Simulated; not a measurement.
# C2H6ClNSn: a spread of methods and bases

Aim: run C2H6ClNSn under a spread of inputs, and see what each costs and gives.

The runs use an electronic-structure code, Gaussian basis; the settings change from run to run.

1 further run of the same task is left out (for a known fault of the program). Runs told in other sessions of the task aren't counted.

**1. The molecule**

An earlier PBE0-D4 in a triple-zeta def2 set relaxation fixed the geometry. Sn takes a core potential in def2 sets; no spin-orbit term is included.

SMILES `C[N](C)[Sn][Cl]`, 11 atoms, charge 0, spin multiplicity 1.

Atoms are counted from 1 here; the program's logs count them from 0.

Bond lengths: C1–N2 1.442 Å, C1–H6 1.095 Å, C1–H7 1.099 Å, C1–H8 1.099 Å, N2–C3 1.440 Å, N2–Sn4 2.021 Å, C3–H9 1.090 Å, C3–H10 1.099 Å, C3–H11 1.099 Å, Sn4–Cl5 2.391 Å. Angles: N2–C1–H6 111.0°, N2–C1–H7 111.6°, N2–C1–H8 111.6°, H6–C1–H7 107.6°, H6–C1–H8 107.6°, H7–C1–H8 107.3°, C1–N2–C3 112.8°, C1–N2–Sn4 118.4°, C3–N2–Sn4 128.8°, N2–C3–H9 110.7°, N2–C3–H10 111.0°, N2–C3–H11 111.0°, H9–C3–H10 108.4°, H9–C3–H11 108.4°, H10–C3–H11 107.2°, N2–Sn4–Cl5 96.9°.

**2. PBEsol/ANO-RCC-VTZP**

This run has D3(BJ) with three-body dispersion.

Contents of in.yaml:

```yaml
crystal:
  periodic: [false, false, false]
  atoms:
    - {symbol: C, position_ang: [-0.881341, -0.236176, 1.148087]}
    - {symbol: N, position_ang: [-0.278242, 0.143246, -0.105469]}
    - {symbol: C, position_ang: [1.093788, -0.278601, -0.215924]}
    - {symbol: Sn, position_ang: [-1.402070, 1.158547, -1.444126]}
    - {symbol: Cl, position_ang: [0.280559, 1.368138, -3.130131]}
    - {symbol: H, position_ang: [-1.922886, 0.098838, 1.200525]}
    - {symbol: H, position_ang: [-0.347606, 0.203172, 2.002372]}
    - {symbol: H, position_ang: [-0.875729, -1.326517, 1.285302]}
    - {symbol: H, position_ang: [1.514062, 0.025675, -1.174215]}
    - {symbol: H, position_ang: [1.178390, -1.371251, -0.131441]}
    - {symbol: H, position_ang: [1.706278, 0.157929, 0.585620]}
basis:
  gaussian: {orbitals: ANO-RCC-VTZP}
hamiltonian: {xc: {name: PBEsol}, dispersion: d3bjatm}
output: {forces: true}
```

On the command line:

```console
dft run in.yaml --threads 4 --pin off --events-out ev --progress --plain --max-ram 10444MiB
```

The log of the run, shortened:

```text
Functional definition: PBEsol
  name "PBEsol"
  cite "Perdew et al., Phys. Rev. Lett. 100, 136406 (2008) doi:10.1103/PhysRevLett.100.136406"
  cite "Perdew, Burke & Ernzerhof, Phys. Rev. Lett. 77, 3865 (1996) doi:10.1103/PhysRevLett.77.3865"
  parent pbesol
[...]
1976 factors; their error is unknown
[...]
mean field -184167.40722732 eV, -6768.0273824517 hartree, gradient 3.0e-5 eV, S^2 0.000000; 0 other end points of the search recorded, 0 dependent functions left out
[...]
reference -184167.40730552 eV, -6768.0273853255 hartree; 46, 46 occupied and 230, 230 virtual orbitals, 1976 factors
Total energy: -184167.53468402 eV, -6768.0320663993 hartree
Relativity: scalar
Atom 0 at    -0.881341    -0.236176     1.148087 Å, force     0.041143     0.063381    -0.165548 eV/Å
Atom 1 at    -0.278242     0.143246    -0.105469 Å, force     0.132414    -0.088887     0.092106 eV/Å
Atom 2 at     1.093788    -0.278601    -0.215924 Å, force    -0.209301     0.065391     0.014553 eV/Å
Atom 3 at    -1.402070     1.158547    -1.444126 Å, force    -0.209816     0.117672    -0.096379 eV/Å
Atom 4 at     0.280559     1.368138    -3.130131 Å, force     0.076444    -0.009852    -0.035318 eV/Å
Atom 5 at    -1.922886     0.098838     1.200525 Å, force    -0.293468     0.102455    -0.002480 eV/Å
Atom 6 at    -0.347606     0.203172     2.002372 Å, force     0.161987     0.121736     0.229709 eV/Å
Atom 7 at    -0.875729    -1.326517     1.285302 Å, force     0.014861    -0.304495     0.029922 eV/Å
Atom 8 at     1.514062     0.025675    -1.174215 Å, force     0.112463     0.114849    -0.327803 eV/Å
Atom 9 at     1.178390    -1.371251    -0.131441 Å, force     0.014322    -0.300652     0.032379 eV/Å
Atom 10 at     1.706278     0.157929     0.585620 Å, force     0.158952     0.118403     0.228861 eV/Å
Dipole moment:    -0.246149    -0.200230     0.608356 e Å
```

It took 12 s on 4 threads of Intel Xeon Platinum 8259CL at 2.50GHz, shared host; peak memory 0.73 GiB.

Largest force 0.365 eV/Å, dipole 3.30 D.

**3. revPBE/ANO-RCC-VTZP**

Options: unrestricted orbitals, D3(BJ) dispersion, relativity set to scalar.

Changes to in.yaml since step 2:

```diff
@@ -16,3 +16,4 @@
   gaussian: {orbitals: ANO-RCC-VTZP}
-hamiltonian: {xc: {name: PBEsol}, dispersion: d3bjatm}
+magnetization: {spin_polarized: true, initial_magnetization: 0}
+hamiltonian: {xc: {name: revPBE}, dispersion: d3bj, pseudopotentials: {relativity: scalar}}
 output: {forces: true}
```

Launched as before.

The log of the run, shortened:

```text
Functional definition: revPBE
  name "revPBE"
  cite "Zhang & Yang, Phys. Rev. Lett. 80, 890 (1998) doi:10.1103/PhysRevLett.80.890"
  cite "Perdew, Burke & Ernzerhof, Phys. Rev. Lett. 77, 3865 (1996) doi:10.1103/PhysRevLett.77.3865"
[...]
1976 factors; their error is unknown
[...]
mean field -184292.57720960 eV, -6772.6272944574 hartree, gradient 5.1e-5 eV, S^2 0.000000; 0 other end points of the search recorded, 0 dependent functions left out
[...]
reference -184292.57730759 eV, -6772.6272980585 hartree; 46, 46 occupied and 230, 230 virtual orbitals, 1976 factors
Total energy: -184293.27875000 eV, -6772.6530755916 hartree
Relativity: scalar
Atom 0 at    -0.881341    -0.236176     1.148087 Å, force    -0.167592    -0.079987     0.294043 eV/Å
Atom 1 at    -0.278242     0.143246    -0.105469 Å, force     0.112071    -0.064683     0.055525 eV/Å
Atom 2 at     1.093788    -0.278601    -0.215924 Å, force     0.307946    -0.075112    -0.066588 eV/Å
Atom 3 at    -1.402070     1.158547    -1.444126 Å, force    -0.710101     0.320001    -0.159707 eV/Å
Atom 4 at     0.280559     1.368138    -3.130131 Å, force     0.321999     0.055124    -0.354733 eV/Å
Atom 5 at    -1.922886     0.098838     1.200525 Å, force    -0.202829     0.064563     0.011596 eV/Å
Atom 6 at    -0.347606     0.203172     2.002372 Å, force     0.110925     0.087096     0.176713 eV/Å
Atom 7 at    -0.875729    -1.326517     1.285302 Å, force     0.003568    -0.223958     0.030915 eV/Å
Atom 8 at     1.514062     0.025675    -1.174215 Å, force     0.078183     0.054372    -0.173577 eV/Å
Atom 9 at     1.178390    -1.371251    -0.131441 Å, force     0.019965    -0.222138     0.020973 eV/Å
Atom 10 at     1.706278     0.157929     0.585620 Å, force     0.125867     0.084721     0.164838 eV/Å
Dipole moment:    -0.265662    -0.184795     0.589797 e Å
```

Wall time 16 s (4 threads of Intel Xeon Platinum 8259CL at 2.50GHz, shared host); peak memory 0.81 GiB.

Largest force 0.795 eV/Å, dipole 3.23 D, ⟨S²⟩ 0.000.

**4. BLYP/def2-TZVPP**

Changes to in.yaml since step 3:

```diff
@@ -15,5 +15,4 @@
 basis:
-  gaussian: {orbitals: ANO-RCC-VTZP}
-magnetization: {spin_polarized: true, initial_magnetization: 0}
-hamiltonian: {xc: {name: revPBE}, dispersion: d3bj, pseudopotentials: {relativity: scalar}}
+  gaussian: {orbitals: def2-TZVPP}
+hamiltonian: {xc: {name: BLYP}}
 output: {forces: true}
```

The command is unchanged.

The log of the run, shortened:

```text
Functional definition: BLYP
  name "BLYP"
  cite "Becke, Phys. Rev. A 38, 3098 (1988) doi:10.1103/PhysRevA.38.3098"
  cite "Lee, Yang & Parr, Phys. Rev. B 37, 785 (1988) doi:10.1103/PhysRevB.37.785"
[...]
1551 factors; their error is unknown
[...]
mean field -22016.60459573 eV, -809.0952955027 hartree, gradient 1.1e-5 eV, S^2 0.000000; 0 other end points of the search recorded, 0 dependent functions left out
[...]
reference -22016.60499525 eV, -809.0953101847 hartree; 32, 32 occupied and 237, 237 virtual orbitals, 1551 factors
Total energy: -22016.60499525 eV, -809.0953101847 hartree
Atom 0 at    -0.881341    -0.236176     1.148087 Å, force    -0.255354    -0.108292     0.419075 eV/Å
Atom 1 at    -0.278242     0.143246    -0.105469 Å, force     0.139723    -0.114919     0.142332 eV/Å
Atom 2 at     1.093788    -0.278601    -0.215924 Å, force     0.462627    -0.114162    -0.097168 eV/Å
Atom 3 at    -1.402070     1.158547    -1.444126 Å, force    -0.940568     0.439640    -0.245253 eV/Å
Atom 4 at     0.280559     1.368138    -3.130131 Å, force     0.412663     0.093853    -0.504108 eV/Å
Atom 5 at    -1.922886     0.098838     1.200525 Å, force    -0.142002     0.035105     0.029633 eV/Å
Atom 6 at    -0.347606     0.203172     2.002372 Å, force     0.075004     0.051906     0.161469 eV/Å
Atom 7 at    -0.875729    -1.326517     1.285302 Å, force    -0.004127    -0.177387     0.054000 eV/Å
Atom 8 at     1.514062     0.025675    -1.174215 Å, force     0.081214     0.023408    -0.109776 eV/Å
Atom 9 at     1.178390    -1.371251    -0.131441 Å, force     0.045643    -0.179819     0.020872 eV/Å
Atom 10 at     1.706278     0.157929     0.585620 Å, force     0.125176     0.050667     0.128922 eV/Å
Dipole moment:    -0.278251    -0.172808     0.573493 e Å
```

Wall time 3.7 s (4 threads of Intel Xeon Platinum 8259CL at 2.50GHz, shared host); peak memory 0.4 GiB.

Largest force 1.067 eV/Å, dipole 3.17 D.

**5. LC-wPBE/def2-TZVP**

This run has atoms shaken by 0.15 Å, high accuracy.

Contents of in.yaml:

```yaml
crystal:
  periodic: [false, false, false]
  atoms:
    - {symbol: C, position_ang: [-0.963594, -0.316961, 1.192569]}
    - {symbol: N, position_ang: [-0.256216, 0.200798, -0.306050]}
    - {symbol: C, position_ang: [0.945847, -0.677865, -0.409001]}
    - {symbol: Sn, position_ang: [-1.577667, 0.997615, -1.790371]}
    - {symbol: Cl, position_ang: [0.336957, 1.528261, -3.167623]}
    - {symbol: H, position_ang: [-1.995823, 0.023333, 1.042494]}
    - {symbol: H, position_ang: [-0.237780, 0.197835, 1.913841]}
    - {symbol: H, position_ang: [-0.965346, -1.390344, 1.198695]}
    - {symbol: H, position_ang: [1.594397, -0.311151, -1.194145]}
    - {symbol: H, position_ang: [1.229854, -1.354791, -0.266465]}
    - {symbol: H, position_ang: [1.790407, 0.245645, 0.535192]}
basis:
  gaussian: {orbitals: def2-TZVP}
hamiltonian: {xc: {name: LC-wPBE}}
accuracy: high
output: {forces: true}
```

The command is unchanged.

The log of the run, shortened:

```text
Functional definition: LC-wPBE
  name "LC-wPBE"
  cite "Vydrov & Scuseria, J. Chem. Phys. 125, 234109 (2006) doi:10.1063/1.2409292"
  cite "Heyd & Scuseria, J. Chem. Phys. 120, 7274 (2004) doi:10.1063/1.1668634"
  cite "Ernzerhof & Perdew, J. Chem. Phys. 109, 3313 (1998) doi:10.1063/1.476928"
  cite "Perdew, Burke & Ernzerhof, Phys. Rev. Lett. 77, 3865 (1996) doi:10.1103/PhysRevLett.77.3865"
  parent pbe
[...]
4093 factors; integrals over basis functions are off by at most 3.9e-8 eV
840 factors; integrals over basis functions are off by at most 1.3e-8 eV
[...]
mean field -22006.19238262 eV, -808.7126537282 hartree, gradient 9.0e-8 eV, S^2 0.000000; 0 other end points of the search recorded, 0 dependent functions left out
[...]
reference -22006.19238262 eV, -808.7126537282 hartree; 32, 32 occupied and 184, 184 virtual orbitals, 4093 factors
[...]
Atom 1 at    -0.256216     0.200798    -0.306050 Å, force    -1.941441    -4.464862     2.157301 eV/Å
Atom 2 at     0.945847    -0.677865    -0.409001 Å, force    -8.879161    39.056974    -4.899254 eV/Å
Atom 3 at    -1.577667     0.997615    -1.790371 Å, force     2.161929    -0.519851     0.971529 eV/Å
Atom 4 at     0.336957     1.528261    -3.167623 Å, force    -0.693741    -0.185530     0.198173 eV/Å
Atom 5 at    -1.995823     0.023333     1.042494 Å, force     0.286674     0.256725     1.039452 eV/Å
Atom 6 at    -0.237780     0.197835     1.913841 Å, force    -1.667914    -0.884075    -0.668914 eV/Å
Atom 7 at    -0.965346    -1.390344     1.198695 Å, force     0.310656    -0.439268     0.225748 eV/Å
Atom 8 at     1.594397    -0.311151    -1.194145 Å, force    -0.433570     0.176491    -0.990319 eV/Å
Atom 9 at     1.229854    -1.354791    -0.266465 Å, force    10.456528   -32.666762     7.783380 eV/Å
Atom 10 at     1.790407     0.245645     0.535192 Å, force    -1.632847    -3.084913    -1.996745 eV/Å
Dipole moment:    -0.723015    -0.334072     0.313577 e Å
```

Run time: 20 s. Hardware: 4 threads of Intel Xeon Platinum 8259CL at 2.50GHz, shared host; peak memory 1.5 GiB.

Largest force 40.352 eV/Å, dipole 4.11 D.

**6. r2SCAN/def2-TZVPD**

Options: unrestricted orbitals, the search for lower states set to off.

Contents of in.yaml:

```yaml
crystal:
  periodic: [false, false, false]
  atoms:
    - {symbol: C, position_ang: [-0.881341, -0.236176, 1.148087]}
    - {symbol: N, position_ang: [-0.278242, 0.143246, -0.105469]}
    - {symbol: C, position_ang: [1.093788, -0.278601, -0.215924]}
    - {symbol: Sn, position_ang: [-1.402070, 1.158547, -1.444126]}
    - {symbol: Cl, position_ang: [0.280559, 1.368138, -3.130131]}
    - {symbol: H, position_ang: [-1.922886, 0.098838, 1.200525]}
    - {symbol: H, position_ang: [-0.347606, 0.203172, 2.002372]}
    - {symbol: H, position_ang: [-0.875729, -1.326517, 1.285302]}
    - {symbol: H, position_ang: [1.514062, 0.025675, -1.174215]}
    - {symbol: H, position_ang: [1.178390, -1.371251, -0.131441]}
    - {symbol: H, position_ang: [1.706278, 0.157929, 0.585620]}
basis:
  gaussian: {orbitals: def2-TZVPD}
magnetization: {spin_polarized: true, initial_magnetization: 0}
hamiltonian: {xc: {name: r2SCAN}}
scf: {lower_state_search: off}
output: {forces: true}
```

Launched as before.

The log of the run, shortened:

```text
Functional definition: r2SCAN
  name "r2SCAN"
  cite "Furness, Kaplan, Ning, Perdew & Sun, J. Phys. Chem. Lett. 11, 8208 (2020) doi:10.1021/acs.jpclett.0c02405"
  cite "Furness, Kaplan, Ning, Perdew & Sun, J. Phys. Chem. Lett. 11, 9248 (2020) doi:10.1021/acs.jpclett.0c03077"
  parent r2scan
[...]
1517 factors; their error is unknown
[...]
mean field -22018.85031384 eV, -809.1778241209 hartree, gradient 9.5e-6 eV, S^2 0.000000; 0 other end points of the search recorded, 0 dependent functions left out
[...]
reference -22018.85034415 eV, -809.1778252348 hartree; 32, 32 occupied and 235, 235 virtual orbitals, 1517 factors
Total energy: -22018.85034415 eV, -809.1778252348 hartree
Atom 0 at    -0.881341    -0.236176     1.148087 Å, force    -0.123744    -0.053099     0.204393 eV/Å
Atom 1 at    -0.278242     0.143246    -0.105469 Å, force     0.013315     0.022318    -0.057410 eV/Å
Atom 2 at     1.093788    -0.278601    -0.215924 Å, force     0.216647    -0.058258    -0.035323 eV/Å
Atom 3 at    -1.402070     1.158547    -1.444126 Å, force    -0.187523     0.103164    -0.081845 eV/Å
Atom 4 at     0.280559     1.368138    -3.130131 Å, force     0.056140     0.009204    -0.061026 eV/Å
Atom 5 at    -1.922886     0.098838     1.200525 Å, force     0.001099     0.003792    -0.008964 eV/Å
Atom 6 at    -0.347606     0.203172     2.002372 Å, force     0.021595     0.005700     0.006279 eV/Å
Atom 7 at    -0.875729    -1.326517     1.285302 Å, force     0.013322    -0.018365    -0.004985 eV/Å
Atom 8 at     1.514062     0.025675    -1.174215 Å, force    -0.004552     0.000932     0.001296 eV/Å
Atom 9 at     1.178390    -1.371251    -0.131441 Å, force    -0.006915    -0.018655     0.013668 eV/Å
Atom 10 at     1.706278     0.157929     0.585620 Å, force     0.000618     0.003265     0.023918 eV/Å
Dipole moment:    -0.275612    -0.183419     0.594182 e Å
Checks for a lower state left out: stability, starts, cluster_reference, orbital_swaps, neighbouring_geometries, increment
```

Run time: 7.5 s. Hardware: 4 threads of Intel Xeon Platinum 8259CL at 2.50GHz, shared host; peak memory 0.48 GiB.

Largest force 0.245 eV/Å, dipole 3.27 D, ⟨S²⟩ 0.000.

**7. r2SCANh/def2-TZVP**

This run has charge +1, multiplicity 2.

Changes to in.yaml since step 6:

```diff
@@ -15,6 +15,6 @@
 basis:
-  gaussian: {orbitals: def2-TZVPD}
-magnetization: {spin_polarized: true, initial_magnetization: 0}
-hamiltonian: {xc: {name: r2SCAN}}
-scf: {lower_state_search: off}
+  gaussian: {orbitals: def2-TZVP}
+total_charge: 1
+magnetization: {spin_polarized: true, initial_magnetization: 1}
+hamiltonian: {xc: {name: r2SCANh}}
 output: {forces: true}
```

Same command.

The log of the run, shortened:

```text
Functional definition: r2SCANh
  name "r2SCANh"
  cite "Bursch, Neugebauer, Ehlert & Grimme, J. Chem. Phys. 156, 134105 (2022) doi:10.1063/5.0086040"
  cite "Furness, Kaplan, Ning, Perdew & Sun, J. Phys. Chem. Lett. 11, 8208 (2020) doi:10.1021/acs.jpclett.0c02405"
  cite "Furness, Kaplan, Ning, Perdew & Sun, J. Phys. Chem. Lett. 11, 9248 (2020) doi:10.1021/acs.jpclett.0c03077"
  parent r2scan
[...]
1438 factors; their error is unknown
[...]
mean field -22010.03046101 eV, -808.8537005076 hartree, gradient 1.8e-5 eV, S^2 0.758801; 3 other end points of the search recorded, 0 dependent functions left out
[...]
reference -22010.03047518 eV, -808.8537010282 hartree; 32, 31 occupied and 184, 185 virtual orbitals, 1438 factors
Total energy: -22010.03047518 eV, -808.8537010282 hartree
Atom 0 at    -0.881341    -0.236176     1.148087 Å, force    -0.776145     0.196874     0.151962 eV/Å
Atom 1 at    -0.278242     0.143246    -0.105469 Å, force     2.407719    -2.043460     2.586625 eV/Å
Atom 2 at     1.093788    -0.278601    -0.215924 Å, force     0.398596     0.138865    -0.589273 eV/Å
Atom 3 at    -1.402070     1.158547    -1.444126 Å, force    -1.536798     1.824586    -2.761204 eV/Å
Atom 4 at     0.280559     1.368138    -3.130131 Å, force    -0.500337    -0.163932     0.718154 eV/Å
Atom 5 at    -1.922886     0.098838     1.200525 Å, force     0.132797    -0.020638    -0.053895 eV/Å
Atom 6 at    -0.347606     0.203172     2.002372 Å, force     0.136816    -0.068702    -0.204569 eV/Å
Atom 7 at    -0.875729    -1.326517     1.285302 Å, force     0.197335     0.106563    -0.122426 eV/Å
Atom 8 at     1.514062     0.025675    -1.174215 Å, force    -0.086019    -0.001001     0.065267 eV/Å
Atom 9 at     1.178390    -1.371251    -0.131441 Å, force    -0.156744     0.103010     0.145730 eV/Å
Atom 10 at     1.706278     0.157929     0.585620 Å, force    -0.217222    -0.072165     0.063629 eV/Å
Dipole moment:     0.060472    -0.623540     1.285696 e Å
```

It took 17 s on 4 threads of Intel Xeon Platinum 8259CL at 2.50GHz, shared host; peak memory 0.9 GiB.

Largest force 4.082 eV/Å, ⟨S²⟩ 0.759.

**8. rPW86-PBE/def2-TZVP**

Options: D4 dispersion.

Changes to in.yaml since step 7:

```diff
@@ -16,5 +16,2 @@
   gaussian: {orbitals: def2-TZVP}
-total_charge: 1
-magnetization: {spin_polarized: true, initial_magnetization: 1}
-hamiltonian: {xc: {name: r2SCANh}}
-output: {forces: true}
+hamiltonian: {xc: {name: rPW86-PBE}, dispersion: d4}
```

The command is unchanged.

The log of the run:

```text
Functional definition: rPW86-PBE
  name "rPW86-PBE"
  cite "Murray, Lee & Langreth, J. Chem. Theory Comput. 5, 2754 (2009) doi:10.1021/ct900365q"
  cite "Perdew, Burke & Ernzerhof, Phys. Rev. Lett. 77, 3865 (1996) doi:10.1103/PhysRevLett.77.3865"
  parent pbe
  exchange = rpw86_x
  correlation = pbe_c
1423 factors; their error is unknown
mean field evaluation 1: about -22025.2493 eV, gradient 8.9e1 eV
mean field evaluation 2: about -21819.4725 eV, gradient 2.4e2 eV
mean field evaluation 4: about -22042.1566 eV, gradient 3.0e1 eV
mean field evaluation 8: about -22044.0324 eV, gradient 4.1e-1 eV
mean field evaluation 16: about -22044.0063 eV, gradient 3.0e-3 eV
mean field -22044.00634241 eV, -810.1022911194 hartree, gradient 3.3e-5 eV, S^2 0.000000; 0 other end points of the search recorded, 0 dependent functions left out
reference -22044.00646266 eV, -810.1022955385 hartree; 32, 32 occupied and 184, 184 virtual orbitals, 1423 factors
Total energy: -22044.34834111 eV, -810.1148593397 hartree
```

Run time: 4.8 s. Hardware: 4 threads of Intel Xeon Platinum 8259CL at 2.50GHz, shared host; peak memory 0.36 GiB.

**9. The runs in one table**

```tsv
level	charge	multiplicity	geometry	functions	energy (eV)	time
PBEsol/ANO-RCC-VTZP	0	1	relaxed	276	-184167.535	12 s
revPBE/ANO-RCC-VTZP	0	1	relaxed	276	-184293.279	16 s
BLYP/def2-TZVPP	0	1	relaxed	269	-22016.605	3.7 s
LC-wPBE/def2-TZVP	0	1	shaken	216	-22006.192	20 s
r2SCAN/def2-TZVPD	0	1	relaxed	267	-22018.850	7.5 s
r2SCANh/def2-TZVP	1	2	relaxed	216	-22010.030	17 s
rPW86-PBE/def2-TZVP	0	1	relaxed	216	-22044.348	4.8 s
```

**10. Results**

| quantity | value |
| --- | --- |
| runs | 7 |
| quickest | BLYP/def2-TZVPP, 3.7 s |
| slowest | LC-wPBE/def2-TZVP, 20 s |
| spread of total energies, same state and geometry | 162276.7 eV |
| dipole, same state and geometry | 3.17 to 3.30 D |

What this shows: Run time spans a factor of 5, from BLYP/def2-TZVPP to LC-wPBE/def2-TZVP. The jobs differ in tasks and options as well as level. Total energies at one charge and spin differ by 162277 eV between levels, so only differences within one level mean anything. Some of these runs are scalar-relativistic and others not, which shifts the totals of all-electron atoms past neon by several eV an atom and more; core potentials, where a basis has them, take the core out of the total altogether. At the PBE0-D4/def2-TZVP geometry and in the same state, the sound runs without point charges leave forces up to 1.07 eV/Å (BLYP/def2-TZVPP), against 40.4 eV/Å where the atoms were moved. At that geometry and state the dipole changes by 4 % between the lowest and highest value.
